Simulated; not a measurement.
# C7H12: a spread of methods and bases

Aim: run C7H12 under a spread of inputs, and see what each costs and gives.

Program: an electronic-structure code, Gaussian basis. Level of theory: the settings change from run to run. These are calculated values, not measurements.

### 1 The molecule

The structure was relaxed beforehand with PBE0-D4 in a triple-zeta def2 set.

19 atoms, charge 0, spin multiplicity 1.

Atoms are counted from 1 here; the program's logs count them from 0.

Bond lengths: C1–C2 1.201 Å, C1–H8 1.064 Å, C2–C3 1.453 Å, C3–C4 1.532 Å, C3–H9 1.095 Å, C3–H10 1.095 Å, C4–C5 1.521 Å, C4–H11 1.094 Å, C4–H12 1.096 Å, C5–C6 1.521 Å, C5–H13 1.096 Å, C5–H14 1.096 Å, C6–C7 1.519 Å, C6–H15 1.097 Å, C6–H16 1.095 Å, C7–H17 1.094 Å, C7–H18 1.094 Å, C7–H19 1.092 Å. Angles: C2–C1–H8 179.5°, C1–C2–C3 178.9°, C2–C3–C4 113.2°, C2–C3–H9 108.9°, C2–C3–H10 108.8°, C4–C3–H9 109.4°, C4–C3–H10 110.1°, H9–C3–H10 106.1°, C3–C4–C5 114.4°, C3–C4–H11 108.5°, C3–C4–H12 107.8°, C5–C4–H11 109.3°, C5–C4–H12 109.7°, H11–C4–H12 106.7°, C4–C5–C6 114.5°, C4–C5–H13 108.5°, C4–C5–H14 109.1°, C6–C5–H13 109.0° and more.

### 2 SVWN5/def2-mTZVP

Options: charge +1, multiplicity 2, the search for lower states set to light.

Input file in.yaml:

```yaml
crystal:
  periodic: [false, false, false]
  atoms:
    - {symbol: C, position_ang: [0.715054, 2.164083, 2.268673]}
    - {symbol: C, position_ang: [0.824801, 1.959401, 1.090489]}
    - {symbol: C, position_ang: [0.931874, 1.700090, -0.335353]}
    - {symbol: C, position_ang: [-0.357293, 1.141125, -0.946555]}
    - {symbol: C, position_ang: [-0.845895, -0.151103, -0.310310]}
    - {symbol: C, position_ang: [0.121746, -1.317960, -0.430532]}
    - {symbol: C, position_ang: [-0.446569, -2.605873, 0.139718]}
    - {symbol: H, position_ang: [0.626340, 2.350222, 3.312537]}
    - {symbol: H, position_ang: [1.202508, 2.630116, -0.845511]}
    - {symbol: H, position_ang: [1.761767, 1.006947, -0.506875]}
    - {symbol: H, position_ang: [-1.138855, 1.902131, -0.865614]}
    - {symbol: H, position_ang: [-0.180089, 0.983057, -2.016047]}
    - {symbol: H, position_ang: [-1.798342, -0.429110, -0.775786]}
    - {symbol: H, position_ang: [-1.063661, 0.029661, 0.748330]}
    - {symbol: H, position_ang: [0.384222, -1.465169, -1.485418]}
    - {symbol: H, position_ang: [1.056468, -1.079240, 0.087642]}
    - {symbol: H, position_ang: [-0.690264, -2.489947, 1.199442]}
    - {symbol: H, position_ang: [-1.364933, -2.895264, -0.379048]}
    - {symbol: H, position_ang: [0.261132, -3.433176, 0.050230]}
basis:
  gaussian: {orbitals: def2-mTZVP}
total_charge: 1
magnetization: {spin_polarized: true, initial_magnetization: 1}
hamiltonian: {xc: {name: SVWN5}}
scf: {lower_state_search: light}
output: {forces: true}
```

On the command line:

```bash
$ dft run in.yaml --threads 2 --pin off --events-out ev --progress --plain --max-ram 32768MiB --backend cpu
```

The log of the run (excerpt; [...] marks lines left out):

```text
Functional definition: SVWN5
  name "SVWN5"
  cite "Dirac, Proc. Camb. Phil. Soc. 26, 376 (1930) doi:10.1017/S0305004100016108"
  cite "Slater, Phys. Rev. 81, 385 (1951) doi:10.1103/PhysRev.81.385"
  cite "Vosko, Wilk & Nusair, Can. J. Phys. 58, 1200 (1980) doi:10.1139/p80-159"
[...]
1816 factors; their error is unknown
[...]
mean field -7375.37779846 eV, -271.0401348828 hartree, gradient 5.1e-6 eV, S^2 0.750652; 8 other end points of the search recorded, 0 dependent functions left out
[...]
reference -7375.37784444 eV, -271.0401365726 hartree; 27, 26 occupied and 142, 143 virtual orbitals, 1816 factors
Total energy: -7375.37784444 eV, -271.0401365726 hartree
Atom 0 at     0.715054     2.164083     2.268673 Å, force    -0.170909     0.336359     1.843414 eV/Å
Atom 1 at     0.824801     1.959401     1.090489 Å, force     0.445547    -0.678580    -3.711922 eV/Å
Atom 2 at     0.931874     1.700090    -0.335353 Å, force    -1.726825     0.601278     1.519264 eV/Å
Atom 3 at    -0.357293     1.141125    -0.946555 Å, force     0.892419    -0.979487     0.313455 eV/Å
Atom 4 at    -0.845895    -0.151103    -0.310310 Å, force     0.604570     0.533463     0.113574 eV/Å
Atom 5 at     0.121746    -1.317960    -0.430532 Å, force    -1.295347    -0.856690    -0.326655 eV/Å
Atom 6 at    -0.446569    -2.605873     0.139718 Å, force     0.426889     1.294193    -0.003017 eV/Å
Atom 7 at     0.626340     2.350222     3.312537 Å, force    -0.041432     0.127770     0.637152 eV/Å
Atom 8 at     1.202508     2.630116    -0.845511 Å, force     0.503464     0.375316    -0.168614 eV/Å
Atom 9 at     1.761767     1.006947    -0.506875 Å, force     0.557842    -0.492914    -0.177185 eV/Å
Atom 10 at    -1.138855     1.902131    -0.865614 Å, force    -0.344419     0.294903     0.189823 eV/Å
Atom 11 at    -0.180089     0.983057    -2.016047 Å, force     0.126627    -0.057296    -0.236949 eV/Å
Atom 12 at    -1.798342    -0.429110    -0.775786 Å, force    -0.347051    -0.344523    -0.034684 eV/Å
Atom 13 at    -1.063661     0.029661     0.748330 Å, force    -0.288583     0.185641     0.353954 eV/Å
Atom 14 at     0.384222    -1.465169    -1.485418 Å, force     0.331944    -0.163391    -0.283439 eV/Å
Atom 15 at     1.056468    -1.079240     0.087642 Å, force     0.625630     0.463573     0.218149 eV/Å
Atom 16 at    -0.690264    -2.489947     1.199442 Å, force    -0.191693     0.083282     0.256744 eV/Å
Atom 17 at    -1.364933    -2.895264    -0.379048 Å, force    -0.336155    -0.367506    -0.214025 eV/Å
Atom 18 at     0.261132    -3.433176     0.050230 Å, force     0.227483    -0.355392    -0.289039 eV/Å
Dipole moment:     0.150792     0.338822     0.187109 e Å
```

Run time: 9.5 s. Hardware: 2 threads of AMD EPYC 7R13, shared host.

Largest force 3.800 eV/Å, ⟨S²⟩ 0.751.

### 3 SVWN5/aug-cc-pVDZ

Edit in.yaml of step 2 so:

```diff
@@ -23,7 +23,3 @@
 basis:
-  gaussian: {orbitals: def2-mTZVP}
-total_charge: 1
-magnetization: {spin_polarized: true, initial_magnetization: 1}
+  gaussian: {orbitals: aug-cc-pVDZ}
 hamiltonian: {xc: {name: SVWN5}}
-scf: {lower_state_search: light}
-output: {forces: true}
```

The command is unchanged.

The log of the run:

```text
Functional definition: SVWN5
  name "SVWN5"
  cite "Dirac, Proc. Camb. Phil. Soc. 26, 376 (1930) doi:10.1017/S0305004100016108"
  cite "Slater, Phys. Rev. 81, 385 (1951) doi:10.1103/PhysRev.81.385"
  cite "Vosko, Wilk & Nusair, Can. J. Phys. 58, 1200 (1980) doi:10.1139/p80-159"
  exchange = slater_x
  correlation = vwn5_c
2394 factors; their error is unknown
mean field evaluation 1: about -7353.5316 eV, gradient 1.1e2 eV
mean field evaluation 2: about -7218.4979 eV, gradient 2.2e2 eV
mean field evaluation 4: about -7378.9941 eV, gradient 4.2e1 eV
mean field evaluation 8: about -7383.1342 eV, gradient 2.8e-1 eV
mean field evaluation 16: about -7383.0679 eV, gradient 5.5e-4 eV
mean field -7383.06791618 eV, -271.3227414963 hartree, gradient 7.7e-5 eV, S^2 0.000000; 0 other end points of the search recorded, 0 dependent functions left out
reference -7383.06804467 eV, -271.3227462185 hartree; 27, 27 occupied and 242, 242 virtual orbitals, 2394 factors
Total energy: -7383.06804467 eV, -271.3227462185 hartree
```

It took 3.9 s on 2 threads of AMD EPYC 7R13, shared host.

### 4 PBE0-DH/def2-TZVP

Set apart from the defaults: the search for lower states set to off.

Edit in.yaml of step 3 so:

```diff
@@ -23,3 +23,4 @@
 basis:
-  gaussian: {orbitals: aug-cc-pVDZ}
-hamiltonian: {xc: {name: SVWN5}}
+  gaussian: {orbitals: def2-TZVP}
+hamiltonian: {xc: {name: PBE0-DH}}
+scf: {lower_state_search: off}
```

On the command line:

```bash
$ dft run in.yaml --threads 2 --pin off --events-out ev --progress --plain --max-ram 32768MiB --backend cuda --devices 0, --max-vram 18GiB
```

The log of the run (excerpt; [...] marks lines left out):

```text
Functional definition: PBE0-DH
  name "PBE0-DH"
  cite "Brémond & Adamo, J. Chem. Phys. 135, 024106 (2011) doi:10.1063/1.3604569"
  cite "Perdew, Burke & Ernzerhof, Phys. Rev. Lett. 77, 3865 (1996) doi:10.1103/PhysRevLett.77.3865"
[...]
1981 factors; integrals over basis functions are off by at most 1.2e-3 eV
[...]
mean field -7442.18336882 eV, -273.4951943110 hartree, gradient 2.9e-6 eV, S^2 0.000000; 0 other end points of the search recorded, 0 dependent functions left out
7 core orbitals not correlated: weight in the atoms' cores, before any rotation towards them, 1.000 or more for the frozen orbitals, at most 0.000 for the correlated occupied ones
reference -7442.18339472 eV, -273.4951952629 hartree; 20, 20 occupied and 262, 262 virtual orbitals, 1981 factors
second order -38.39824863 eV of doubles, -0.00000000 eV of singles
Total energy: -7446.98317580 eV, -273.6715839641 hartree
Checks for a lower state left out: stability, starts, cluster_reference, orbital_swaps, neighbouring_geometries, increment
```

Wall time 9.5 s (1 × H100 (card shared with other runs) with 2 threads of AMD EPYC 7R13, shared host); peak host memory 1.4 GiB.

### 5 revPBE0/x2c-TZVPPall

This run has charge -1, multiplicity 2, coordinates scaled by 0.92.

Input file in.yaml:

```yaml
crystal:
  periodic: [false, false, false]
  atoms:
    - {symbol: C, position_ang: [0.657850, 1.990956, 2.087179]}
    - {symbol: C, position_ang: [0.758817, 1.802649, 1.003250]}
    - {symbol: C, position_ang: [0.857324, 1.564083, -0.308525]}
    - {symbol: C, position_ang: [-0.328709, 1.049835, -0.870831]}
    - {symbol: C, position_ang: [-0.778223, -0.139014, -0.285485]}
    - {symbol: C, position_ang: [0.112006, -1.212523, -0.396089]}
    - {symbol: C, position_ang: [-0.410843, -2.397403, 0.128541]}
    - {symbol: H, position_ang: [0.576233, 2.162204, 3.047534]}
    - {symbol: H, position_ang: [1.106308, 2.419707, -0.777870]}
    - {symbol: H, position_ang: [1.620825, 0.926391, -0.466325]}
    - {symbol: H, position_ang: [-1.047747, 1.749961, -0.796365]}
    - {symbol: H, position_ang: [-0.165682, 0.904413, -1.854763]}
    - {symbol: H, position_ang: [-1.654474, -0.394782, -0.713723]}
    - {symbol: H, position_ang: [-0.978568, 0.027288, 0.688464]}
    - {symbol: H, position_ang: [0.353484, -1.347956, -1.366585]}
    - {symbol: H, position_ang: [0.971951, -0.992900, 0.080631]}
    - {symbol: H, position_ang: [-0.635043, -2.290751, 1.103486]}
    - {symbol: H, position_ang: [-1.255738, -2.663643, -0.348724]}
    - {symbol: H, position_ang: [0.240241, -3.158522, 0.046211]}
basis:
  gaussian: {orbitals: x2c-TZVPPall}
total_charge: -1
magnetization: {spin_polarized: true, initial_magnetization: 1}
hamiltonian: {xc: {name: revPBE0}}
output: {forces: true}
```

The command is unchanged.

The log of the run (excerpt; [...] marks lines left out):

```text
Functional definition: revPBE0
  name "revPBE0"
  cite "Zhang & Yang, Phys. Rev. Lett. 80, 890 (1998) doi:10.1103/PhysRevLett.80.890"
  cite "Adamo & Barone, J. Chem. Phys. 110, 6158 (1999) doi:10.1063/1.478522"
  cite "Perdew, Burke & Ernzerhof, Phys. Rev. Lett. 77, 3865 (1996) doi:10.1103/PhysRevLett.77.3865"
[...]
1968 factors; their error is unknown
[...]
mean field -7449.03930769 eV, -273.7471454174 hartree, gradient 1.7e-5 eV, S^2 0.750648; 9 other end points of the search recorded, 0 dependent functions left out
[...]
reference -7449.03936145 eV, -273.7471473929 hartree; 28, 27 occupied and 357, 358 virtual orbitals, 1968 factors
Total energy: -7449.03936145 eV, -273.7471473929 hartree
Relativity: scalar
Atom 0 at     0.657850     1.990956     2.087179 Å, force    -0.670429     1.912333    10.353496 eV/Å
[...]
Atom 9 at     1.620825     0.926391    -0.466325 Å, force     3.219486    -2.306184    -0.908530 eV/Å
Atom 10 at    -1.047747     1.749961    -0.796365 Å, force    -2.750329     2.805665     0.049486 eV/Å
Atom 11 at    -0.165682     0.904413    -1.854763 Å, force     0.474517    -0.501969    -4.050991 eV/Å
Atom 12 at    -1.654474    -0.394782    -0.713723 Å, force    -3.461509    -1.014988    -1.643171 eV/Å
Atom 13 at    -0.978568     0.027288     0.688464 Å, force    -0.975831     0.527858     3.605810 eV/Å
Atom 14 at     0.353484    -1.347956    -1.366585 Å, force     1.096672    -0.438598    -3.615602 eV/Å
Atom 15 at     0.971951    -0.992900     0.080631 Å, force     3.318636     0.708268     1.567088 eV/Å
Atom 16 at    -0.635043    -2.290751     1.103486 Å, force    -0.894776     0.251992     3.766294 eV/Å
Atom 17 at    -1.255738    -2.663643    -0.348724 Å, force    -3.239444    -1.142074    -1.835404 eV/Å
Atom 18 at     0.240241    -3.158522     0.046211 Å, force     2.481425    -3.107730    -0.252415 eV/Å
Dipole moment:    -0.342479    -0.231225     0.607423 e Å
```

Wall time 23 s (1 × H100 (card shared with other runs) with 2 threads of AMD EPYC 7R13, shared host); peak host memory 1 GiB.

Largest force 10.550 eV/Å, ⟨S²⟩ 0.751.

### 6 B3LYP5/cc-pVDZ

Input file in.yaml:

```yaml
crystal:
  periodic: [false, false, false]
  atoms:
    - {symbol: C, position_ang: [0.715054, 2.164083, 2.268673]}
    - {symbol: C, position_ang: [0.824801, 1.959401, 1.090489]}
    - {symbol: C, position_ang: [0.931874, 1.700090, -0.335353]}
    - {symbol: C, position_ang: [-0.357293, 1.141125, -0.946555]}
    - {symbol: C, position_ang: [-0.845895, -0.151103, -0.310310]}
    - {symbol: C, position_ang: [0.121746, -1.317960, -0.430532]}
    - {symbol: C, position_ang: [-0.446569, -2.605873, 0.139718]}
    - {symbol: H, position_ang: [0.626340, 2.350222, 3.312537]}
    - {symbol: H, position_ang: [1.202508, 2.630116, -0.845511]}
    - {symbol: H, position_ang: [1.761767, 1.006947, -0.506875]}
    - {symbol: H, position_ang: [-1.138855, 1.902131, -0.865614]}
    - {symbol: H, position_ang: [-0.180089, 0.983057, -2.016047]}
    - {symbol: H, position_ang: [-1.798342, -0.429110, -0.775786]}
    - {symbol: H, position_ang: [-1.063661, 0.029661, 0.748330]}
    - {symbol: H, position_ang: [0.384222, -1.465169, -1.485418]}
    - {symbol: H, position_ang: [1.056468, -1.079240, 0.087642]}
    - {symbol: H, position_ang: [-0.690264, -2.489947, 1.199442]}
    - {symbol: H, position_ang: [-1.364933, -2.895264, -0.379048]}
    - {symbol: H, position_ang: [0.261132, -3.433176, 0.050230]}
basis:
  gaussian: {orbitals: cc-pVDZ}
hamiltonian: {xc: {name: B3LYP5}}
output: {forces: true}
```

On the command line:

```bash
$ dft run in.yaml --threads 2 --pin off --events-out ev --progress --plain --max-ram 32768MiB --backend cpu
```

The log of the run (excerpt; [...] marks lines left out):

```text
Functional definition: B3LYP5
  name "B3LYP5"
  cite "Stephens, Devlin, Chabalowski & Frisch, J. Phys. Chem. 98, 11623 (1994) doi:10.1021/j100096a001"
  cite "Becke, Phys. Rev. A 38, 3098 (1988) doi:10.1103/PhysRevA.38.3098"
  cite "Lee, Yang & Parr, Phys. Rev. B 37, 785 (1988) doi:10.1103/PhysRevB.37.785"
  cite "Vosko, Wilk & Nusair, Can. J. Phys. 58, 1200 (1980) doi:10.1139/p80-159"
[...]
1437 factors; integrals over basis functions are off by at most 1.2e-3 eV
[...]
mean field -7448.23440751 eV, -273.7175658814 hartree, gradient 7.0e-5 eV, S^2 0.000000; 0 other end points of the search recorded, 0 dependent functions left out
[...]
reference -7448.23468141 eV, -273.7175759471 hartree; 27, 27 occupied and 131, 131 virtual orbitals, 1437 factors
Total energy: -7448.23468141 eV, -273.7175759471 hartree
[...]
Atom 9 at     1.761767     1.006947    -0.506875 Å, force     0.250584    -0.177828    -0.071732 eV/Å
Atom 10 at    -1.138855     1.902131    -0.865614 Å, force    -0.236181     0.225479     0.006808 eV/Å
Atom 11 at    -0.180089     0.983057    -2.016047 Å, force     0.040583    -0.030220    -0.320383 eV/Å
Atom 12 at    -1.798342    -0.429110    -0.775786 Å, force    -0.289196    -0.078472    -0.131886 eV/Å
Atom 13 at    -1.063661     0.029661     0.748330 Å, force    -0.081603     0.042234     0.298345 eV/Å
Atom 14 at     0.384222    -1.465169    -1.485418 Å, force     0.091661    -0.052049    -0.318535 eV/Å
Atom 15 at     1.056468    -1.079240     0.087642 Å, force     0.284448     0.051694     0.143016 eV/Å
Atom 16 at    -0.690264    -2.489947     1.199442 Å, force    -0.086122     0.012589     0.335091 eV/Å
Atom 17 at    -1.364933    -2.895264    -0.379048 Å, force    -0.291813    -0.110814    -0.149836 eV/Å
Atom 18 at     0.261132    -3.433176     0.050230 Å, force     0.209290    -0.270051    -0.020828 eV/Å
Dipole moment:    -0.007287    -0.037966    -0.130657 e Å
```

Wall time 4.7 s (2 threads of AMD EPYC 7R13, shared host).

Largest force 1.049 eV/Å, dipole 0.65 D.

### 7 RPBE/cc-pVTZ

This run has charge -1, multiplicity 2, D4 dispersion, relativity set to none, the search for lower states set to off.

Edit in.yaml of step 6 so:

```diff
@@ -23,4 +23,7 @@
 basis:
-  gaussian: {orbitals: cc-pVDZ}
-hamiltonian: {xc: {name: B3LYP5}}
+  gaussian: {orbitals: cc-pVTZ}
+total_charge: -1
+magnetization: {spin_polarized: true, initial_magnetization: 1}
+hamiltonian: {xc: {name: RPBE}, dispersion: d4, pseudopotentials: {relativity: none}}
+scf: {lower_state_search: off}
 output: {forces: true}
```

On the command line:

```bash
$ dft run in.yaml --threads 2 --pin off --events-out ev --progress --plain --max-ram 32768MiB --backend cuda --devices 0, --max-vram 18GiB
```

The log of the run (excerpt; [...] marks lines left out):

```text
Functional definition: RPBE
  name "RPBE"
  cite "Hammer, Hansen & Nørskov, Phys. Rev. B 59, 7413 (1999) doi:10.1103/PhysRevB.59.7413"
  cite "Perdew, Burke & Ernzerhof, Phys. Rev. Lett. 77, 3865 (1996) doi:10.1103/PhysRevLett.77.3865"
[...]
1868 factors; their error is unknown
[...]
mean field -7454.10284527 eV, -273.9332269913 hartree, gradient 6.8e-6 eV, S^2 0.750639; 0 other end points of the search recorded, 0 dependent functions left out
[...]
reference -7454.10290370 eV, -273.9332291384 hartree; 28, 27 occupied and 350, 351 virtual orbitals, 1868 factors
Total energy: -7455.76734794 eV, -273.9943963362 hartree
Atom 0 at     0.715054     2.164083     2.268673 Å, force    -0.102380     0.579357     2.760246 eV/Å
Atom 1 at     0.824801     1.959401     1.090489 Å, force    -0.136536    -0.747383    -2.776367 eV/Å
[...]
Atom 11 at    -0.180089     0.983057    -2.016047 Å, force     0.084669    -0.118488    -0.705944 eV/Å
Atom 12 at    -1.798342    -0.429110    -0.775786 Å, force    -0.343553    -0.163008    -0.282232 eV/Å
Atom 13 at    -1.063661     0.029661     0.748330 Å, force    -0.060739     0.028821     0.194576 eV/Å
Atom 14 at     0.384222    -1.465169    -1.485418 Å, force     0.089276    -0.007428    -0.355497 eV/Å
Atom 15 at     1.056468    -1.079240     0.087642 Å, force     0.233050     0.064146     0.064657 eV/Å
Atom 16 at    -0.690264    -2.489947     1.199442 Å, force    -0.061508     0.022544     0.331483 eV/Å
Atom 17 at    -1.364933    -2.895264    -0.379048 Å, force    -0.302521    -0.093820    -0.236722 eV/Å
Atom 18 at     0.261132    -3.433176     0.050230 Å, force     0.311937    -0.365716    -0.040632 eV/Å
Dipole moment:    -0.132082    -0.225310     0.420797 e Å
Checks for a lower state left out: stability, starts, cluster_reference, orbital_swaps, neighbouring_geometries, increment
```

Run time: 15 s. Hardware: 1 × H100 (card shared with other runs) with 2 threads of AMD EPYC 7R13, shared host.

Largest force 2.878 eV/Å, ⟨S²⟩ 0.751.

(Part 1 of 2 ends here.)
